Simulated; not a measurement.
# Ti2C: tests of the settings

This session on Ti2C sets out to test the mixing step.

Program: an electronic-structure code. Level of theory: DFT PBEsol, scalar-relativistic, plane waves, PAW. These are calculated values, not measurements.

1 further run of the same task is left out (set aside as unsound or not needed). Runs told in other sessions of the task aren't counted.

## (1) Starting point

It takes space group R-3m (No. 166, trigonal). Conventional cell: a = 3.081 Å, b = 3.081 Å, c = 14.441 Å, α = 90.00°, β = 90.00°, γ = 120.00°. Around Ti (site symmetry 3m) lie 3 C at 2.11 Å. C (site symmetry -3m) is surrounded by 6 Ti at 2.11 Å.

Structure file:

```
CELL_PARAMETERS angstrom
1.54070 0.88952 4.81377
-1.54070 0.88952 4.81377
0.00000 -1.77905 4.81377
ATOMIC_POSITIONS crystal
Ti 0.24550 0.24550 0.24550
Ti 0.75450 0.75450 0.75450
C 0.50000 0.50000 0.50000
```

The structure comes from the Materials Project (structure only); it is used as listed.

## (2) The base input

Contents of input.yaml:

```yaml
crystal:
  lattice:
    - [1.540698181, 0.8895225095, 4.8137698526]
    - [-1.540698181, 0.8895225095, 4.8137698526]
    - [0.0, -1.779045019, 4.8137698526]
  atoms:
    - { symbol: Ti, position: [0.24549783, 0.24549783, 0.24549783] }
    - { symbol: Ti, position: [0.75450217, 0.75450217, 0.75450217] }
    - { symbol: C, position: [0.5, 0.5, 0.5] }
basis:
  ecutwfc: 420
kpoints:
  mp_grid: { grid: [18, 18, 18] }
hamiltonian:
  xc: pbesol
scf:
  occupations: { method: gaussian, width: 0.1 }
output:
  forces: true
  stress: true
  eigenvalues: true
  populations: true
```

Its results, from an earlier run: -1732.1965 eV/atom at zero smearing, pressure -4.69 GPa, largest force 0.199 eV/Å, no gap on the mesh, in 7 SCF cycles and 24 s.

## (3) Mixing step: 0.1

input.yaml: that of step 2 with these lines changed.

```diff
@@ -17,2 +17,6 @@
   occupations: { method: gaussian, width: 0.1 }
+  mixing: { beta: 0.1 }
+  max_iter: 120
+  lower_state_search: "off"
+  initial_density: { chi_scale: 0, normalization: atom }
 output:
@@ -21,2 +25 @@
   eigenvalues: true
-  populations: true
```

On the command line:

```
> dft run input.yaml --threads 1 --pin off --max-ram 2560MiB --backend cpu --events-out ev --progress --plain --runs-dir out
```

What it wrote, shortened:

```text
Warning: RAYON_NUM_THREADS=1 ignored (pool sized by the plan → 1); use --threads N
[...]
Pseudopotentials: kind: paw
Pseudopotential: Ti, paw, valence charge 12, recommended cutoff 420 eV (normal), Ti.paw
Pseudopotential: C, paw, valence charge 4, recommended cutoff 420 eV (normal), C.paw
Functional definition: PBEsol
[...]
Crystal: 3 atoms, lattice volume = 39.583 Å³
Basis set: ecut = 420 eV, 785 PW (Γ), FFT grids on a1−a3, a2−a3, a3, exchange–correlation on 48×48×72 points (8 copies of the dense FFT grid, shifted against one another)
Bands: 18, of which v1, the nominal top of the filled ones, is band 14 counted from 1 (13 counted from 0)
Symmetry: 12 space group operations
Space group: R-3m (ITA 166), of the structure as read, at distance tolerance 3.4e-5 Å
k-points: 580 of 5832
[...]
SCF iter   1: F=—  HF=-5200.184881 eV  |F-HF|=—  |Δ(HF+E_count)|=         —  Δρ=1.51e-1  dr2=1.58e1  ethr=3.10e-3  ⟨swp⟩=4.2  Hψ=40970  notcnv=0
[...]
SCF iter  10: F=-5196.594244 eV  HF=-5196.594244 eV  |F-HF|=8.22e-9  |Δ(HF+E_count)|=   4.64e-8  Δρ=4.27e-6  dr2=1.09e-8  ethr=3.57e-10  ⟨swp⟩=4.3  Hψ=34717  notcnv=0
[...]
SCF converged after 10 iterations
Free energy (F): -5196.594244 eV
[...]
E sigma→0 (E₀):  -5196.589428 eV
Entropy (-TS):   -0.009632 eV (-3.211 meV/atom)
Fermi energy:    13.175005 eV
[...]
--- Forces (eV/Å), atoms counted from 1 ---
  atom   1  Ti     0.00000000    -0.00000000    -0.19874297
  atom   2  Ti     0.00000000     0.00000000     0.19874297
  atom   3  C      0.00000000     0.00000000     0.00000000
[...]
--- Stress (GPa, compression-positive) ---
       -4.882349       0.000000       0.000000
        0.000000      -4.882349      -0.000000
        0.000000      -0.000000      -4.290429
  P = ⅓ Tr σ = -4.6850 GPa (-46.850 kbar)
--- Band table (eV; the first three rows and the last of 580) ---
  k-point 0: bands = ["-43.3073", "-43.2042", "-20.0013", "-19.4754", "-19.4754", "-19.4284", "-19.3979", "-19.3979", "1.8332", "8.3093", "10.6215", "10.6215", "11.1388", "13.6493", "13.6493", "14.1671", "15.1089", "15.1089"]
[...]
```

It took 26 s on 1 thread of Arm Neoverse V1, shared host; peak memory 0.57 GiB.

Read-out: -1732.1965 eV/atom at zero smearing, pressure -4.69 GPa, largest force 0.199 eV/Å and no gap on the mesh.

## (4) Mixing step set to 0.2

input.yaml: that of step 3 with these lines changed.

```diff
@@ -17,3 +17,3 @@
   occupations: { method: gaussian, width: 0.1 }
-  mixing: { beta: 0.1 }
+  mixing: { beta: 0.2 }
   max_iter: 120
```

On the command line:

```
> dft run input.yaml --threads 1 --pin off --max-ram 2560MiB --backend cpu --events-out ev --progress --plain --runs-dir out
```

What it wrote, shortened:

```text
Warning: RAYON_NUM_THREADS=1 ignored (pool sized by the plan → 1); use --threads N
[...]
[... 4 set-up lines as earlier in the session ...]
[...]
Crystal: 3 atoms, lattice volume = 39.583 Å³
Basis set: ecut = 420 eV, 785 PW (Γ), FFT grids on a1−a3, a2−a3, a3, exchange–correlation on 48×48×72 points (8 copies of the dense FFT grid, shifted against one another)
Bands: 18, of which v1, the nominal top of the filled ones, is band 14 counted from 1 (13 counted from 0)
[... 2 set-up lines as earlier in the session ...]
k-points: 580 of 5832
[...]
SCF iter   1: F=—  HF=-5200.184881 eV  |F-HF|=—  |Δ(HF+E_count)|=         —  Δρ=1.51e-1  dr2=1.58e1  ethr=3.10e-3  ⟨swp⟩=4.2  Hψ=40970  notcnv=0
[...]
SCF iter  10: F=-5196.594244 eV  HF=-5196.594244 eV  |F-HF|=1.15e-8  |Δ(HF+E_count)|=   3.29e-8  Δρ=5.28e-6  dr2=1.40e-8  ethr=3.57e-10  ⟨swp⟩=4.4  Hψ=33403  notcnv=0
[...]
SCF converged after 10 iterations
Free energy (F): -5196.594244 eV
[...]
E sigma→0 (E₀):  -5196.589428 eV
Entropy (-TS):   -0.009632 eV (-3.211 meV/atom)
Fermi energy:    13.175064 eV
[...]
--- Forces (eV/Å), atoms counted from 1 ---
  atom   1  Ti    -0.00000000    -0.00000000    -0.19891085
  atom   2  Ti     0.00000000     0.00000000     0.19891085
  atom   3  C      0.00000000    -0.00000000     0.00000000
[...]
--- Stress (GPa, compression-positive) ---
       -4.882645       0.000000      -0.000000
        0.000000      -4.882645      -0.000000
        0.000000      -0.000000      -4.290786
  P = ⅓ Tr σ = -4.6854 GPa (-46.854 kbar)
--- Band table (eV; the first three rows and the last of 580) ---
  k-point 0: bands = ["-43.3072", "-43.2041", "-20.0012", "-19.4753", "-19.4753", "-19.4283", "-19.3978", "-19.3978", "1.8332", "8.3093", "10.6215", "10.6215", "11.1389", "13.6493", "13.6493", "14.1672", "15.1090", "15.1090"]
[...]
```

Run time: 26 s. Hardware: 1 thread of Arm Neoverse V1, shared host; peak memory 0.57 GiB.

Read-out: -1732.1965 eV/atom at zero smearing, pressure -4.69 GPa, largest force 0.199 eV/Å and no gap on the mesh.

## (5) Mixing step: 0.4

input.yaml: that of step 4 with these lines changed.

```diff
@@ -17,3 +17,3 @@
   occupations: { method: gaussian, width: 0.1 }
-  mixing: { beta: 0.2 }
+  mixing: { beta: 0.4 }
   max_iter: 120
```

On the command line:

```
> dft run input.yaml --threads 1 --pin off --max-ram 2560MiB --backend cpu --events-out ev --progress --plain --runs-dir out
```

What it wrote, shortened:

```text
Warning: RAYON_NUM_THREADS=1 ignored (pool sized by the plan → 1); use --threads N
[...]
[... 4 set-up lines as earlier in the session ...]
[...]
Crystal: 3 atoms, lattice volume = 39.583 Å³
Basis set: ecut = 420 eV, 785 PW (Γ), FFT grids on a1−a3, a2−a3, a3, exchange–correlation on 48×48×72 points (8 copies of the dense FFT grid, shifted against one another)
Bands: 18, of which v1, the nominal top of the filled ones, is band 14 counted from 1 (13 counted from 0)
[... 2 set-up lines as earlier in the session ...]
k-points: 580 of 5832
[...]
SCF iter   1: F=—  HF=-5200.184881 eV  |F-HF|=—  |Δ(HF+E_count)|=         —  Δρ=1.51e-1  dr2=1.58e1  ethr=3.10e-3  ⟨swp⟩=4.2  Hψ=40970  notcnv=0
[...]
SCF iter   9: F=-5196.594244 eV  HF=-5196.594244 eV  |F-HF|=8.35e-9  |Δ(HF+E_count)|=   7.34e-8  Δρ=4.03e-6  dr2=1.16e-8  ethr=3.57e-10  ⟨swp⟩=5.3  Hψ=45837  notcnv=0
[...]
SCF converged after 9 iterations
Free energy (F): -5196.594244 eV
[...]
E sigma→0 (E₀):  -5196.589428 eV
Entropy (-TS):   -0.009632 eV (-3.211 meV/atom)
Fermi energy:    13.175014 eV
[...]
--- Forces (eV/Å), atoms counted from 1 ---
  atom   1  Ti     0.00000000    -0.00000000    -0.19873402
  atom   2  Ti     0.00000000     0.00000000     0.19873402
  atom   3  C      0.00000000     0.00000000     0.00000000
[...]
--- Stress (GPa, compression-positive) ---
       -4.882311      -0.000000       0.000000
        0.000000      -4.882311      -0.000000
        0.000000      -0.000000      -4.290368
  P = ⅓ Tr σ = -4.6850 GPa (-46.850 kbar)
--- Band table (eV; the first three rows and the last of 580) ---
  k-point 0: bands = ["-43.3073", "-43.2042", "-20.0013", "-19.4754", "-19.4754", "-19.4284", "-19.3979", "-19.3979", "1.8332", "8.3093", "10.6215", "10.6215", "11.1388", "13.6493", "13.6493", "14.1671", "15.1090", "15.1090"]
[...]
```

Wall time 25 s (1 thread of Arm Neoverse V1, shared host); peak memory 0.57 GiB.

This run gives -1732.1965 eV/atom at zero smearing, pressure -4.68 GPa, largest force 0.199 eV/Å and no gap on the mesh.

## (6) Mixing step set to 0.8

input.yaml: that of step 5 with these lines changed.

```diff
@@ -17,3 +17,3 @@
   occupations: { method: gaussian, width: 0.1 }
-  mixing: { beta: 0.4 }
+  mixing: { beta: 0.8 }
   max_iter: 120
```

On the command line:

```
> dft run input.yaml --threads 1 --pin off --max-ram 2560MiB --backend cpu --events-out ev --progress --plain --runs-dir out
```

What it wrote, shortened:

```text
Warning: RAYON_NUM_THREADS=1 ignored (pool sized by the plan → 1); use --threads N
[...]
[... 4 set-up lines as earlier in the session ...]
[...]
Crystal: 3 atoms, lattice volume = 39.583 Å³
Basis set: ecut = 420 eV, 785 PW (Γ), FFT grids on a1−a3, a2−a3, a3, exchange–correlation on 48×48×72 points (8 copies of the dense FFT grid, shifted against one another)
Bands: 18, of which v1, the nominal top of the filled ones, is band 14 counted from 1 (13 counted from 0)
[... 2 set-up lines as earlier in the session ...]
k-points: 580 of 5832
[...]
SCF iter   1: F=—  HF=-5200.184881 eV  |F-HF|=—  |Δ(HF+E_count)|=         —  Δρ=1.51e-1  dr2=1.58e1  ethr=3.10e-3  ⟨swp⟩=4.2  Hψ=40970  notcnv=0
[...]
SCF iter  10: F=-5196.594244 eV  HF=-5196.594244 eV  |F-HF|=3.25e-10  |Δ(HF+E_count)|=   2.89e-8  Δρ=1.20e-6  dr2=7.09e-10  ethr=3.57e-10  ⟨swp⟩=4.8  Hψ=39197  notcnv=0
[...]
SCF converged after 10 iterations
Free energy (F): -5196.594244 eV
[...]
E sigma→0 (E₀):  -5196.589428 eV
Entropy (-TS):   -0.009632 eV (-3.211 meV/atom)
Fermi energy:    13.175033 eV
[...]
--- Forces (eV/Å), atoms counted from 1 ---
  atom   1  Ti     0.00000000    -0.00000000    -0.19883538
  atom   2  Ti     0.00000000     0.00000000     0.19883538
  atom   3  C      0.00000000     0.00000000    -0.00000000
[...]
--- Stress (GPa, compression-positive) ---
       -4.882525       0.000000      -0.000000
        0.000000      -4.882525      -0.000000
        0.000000      -0.000000      -4.290622
  P = ⅓ Tr σ = -4.6852 GPa (-46.852 kbar)
--- Band table (eV; the first three rows and the last of 580) ---
  k-point 0: bands = ["-43.3073", "-43.2042", "-20.0012", "-19.4753", "-19.4753", "-19.4283", "-19.3978", "-19.3978", "1.8332", "8.3093", "10.6215", "10.6215", "11.1389", "13.6493", "13.6493", "14.1671", "15.1090", "15.1090"]
[...]
```

Run time: 30 s. Hardware: 1 thread of Arm Neoverse V1, shared host; peak memory 0.57 GiB.

Result: -1732.1965 eV/atom at zero smearing, pressure -4.69 GPa, largest force 0.199 eV/Å and no gap on the mesh.

## (7) Mixing step: 1

input.yaml: that of step 6 with these lines changed.

```diff
@@ -17,3 +17,3 @@
   occupations: { method: gaussian, width: 0.1 }
-  mixing: { beta: 0.8 }
+  mixing: { beta: 1.0 }
   max_iter: 120
```

On the command line:

```
> dft run input.yaml --threads 1 --pin off --max-ram 2560MiB --backend cpu --events-out ev --progress --plain --runs-dir out
```

What it wrote, shortened:

```text
Warning: RAYON_NUM_THREADS=1 ignored (pool sized by the plan → 1); use --threads N
[...]
[... 4 set-up lines as earlier in the session ...]
[...]
Crystal: 3 atoms, lattice volume = 39.583 Å³
Basis set: ecut = 420 eV, 785 PW (Γ), FFT grids on a1−a3, a2−a3, a3, exchange–correlation on 48×48×72 points (8 copies of the dense FFT grid, shifted against one another)
Bands: 18, of which v1, the nominal top of the filled ones, is band 14 counted from 1 (13 counted from 0)
[... 2 set-up lines as earlier in the session ...]
k-points: 580 of 5832
[...]
SCF iter   1: F=—  HF=-5200.184881 eV  |F-HF|=—  |Δ(HF+E_count)|=         —  Δρ=1.51e-1  dr2=1.58e1  ethr=3.10e-3  ⟨swp⟩=4.2  Hψ=40970  notcnv=0
[...]
SCF iter   9: F=-5196.594244 eV  HF=-5196.594244 eV  |F-HF|=2.58e-8  |Δ(HF+E_count)|=   1.19e-7  Δρ=9.55e-6  dr2=4.06e-8  ethr=3.57e-10  ⟨swp⟩=5.3  Hψ=48063  notcnv=0
[...]
SCF converged after 9 iterations
Free energy (F): -5196.594244 eV
[...]
E sigma→0 (E₀):  -5196.589428 eV
Entropy (-TS):   -0.009632 eV (-3.211 meV/atom)
Fermi energy:    13.174978 eV
[...]
--- Forces (eV/Å), atoms counted from 1 ---
  atom   1  Ti     0.00000000    -0.00000000    -0.19873953
  atom   2  Ti     0.00000000     0.00000000     0.19873953
  atom   3  C     -0.00000000     0.00000000     0.00000000
[...]
--- Stress (GPa, compression-positive) ---
       -4.882363       0.000000       0.000000
        0.000000      -4.882363      -0.000000
        0.000000      -0.000000      -4.290403
  P = ⅓ Tr σ = -4.6850 GPa (-46.850 kbar)
--- Band table (eV; the first three rows and the last of 580) ---
  k-point 0: bands = ["-43.3074", "-43.2043", "-20.0013", "-19.4754", "-19.4754", "-19.4284", "-19.3979", "-19.3979", "1.8332", "8.3093", "10.6215", "10.6215", "11.1388", "13.6492", "13.6492", "14.1671", "15.1089", "15.1089"]
[...]
```

Wall time 27 s (1 thread of Arm Neoverse V1, shared host); peak memory 0.57 GiB.

This run gives -1732.1965 eV/atom at zero smearing, pressure -4.69 GPa, largest force 0.199 eV/Å and no gap on the mesh.

## (8) Summary: the mixing step

Each run starts from the atoms' densities, without the program's better default start.

```tsv
mixing step	converged	SCF cycles	energy above the lowest (meV/atom)	CPU time
0.1	yes	10	0.00	26 s
0.2	yes	10	0.00	26 s
0.4	yes	9	0.00	25 s
0.8	yes	10	0.00	30 s
1	yes	9	0.00	27 s
```

CPU times come from a shared host, so they are rough.

Residual dr2 (eV) at cycles 1, 3, 5 and 9:

```tsv
mixing step	1	3	5	9
0.1	1.6e+01	4.4e-01	9.9e-03	2.3e-07
0.2	1.6e+01	4.0e-01	9.0e-03	1.6e-07
0.4	1.6e+01	3.5e-01	9.8e-03	1.2e-08
0.8	1.6e+01	3.7e-01	1.7e-03	1.1e-07
1	1.6e+01	4.0e-01	2.2e-03	4.1e-08
```

## (9) Summary of results

| quantity | value |
| --- | --- |
| fewest cycles, mixing step | 9 with 0.4 and 1 |

What this shows: Cycles by mixing step: 9 for 0.4 and 1, up to 10 for 0.1, 0.2 and 0.8. A difference of one cycle can be an accident of the threshold. All converged runs end on the same energy: here the setting changes the path, not the answer. The default mixer learns its step from the history of residuals, so the typed step mostly sets the first cycles.
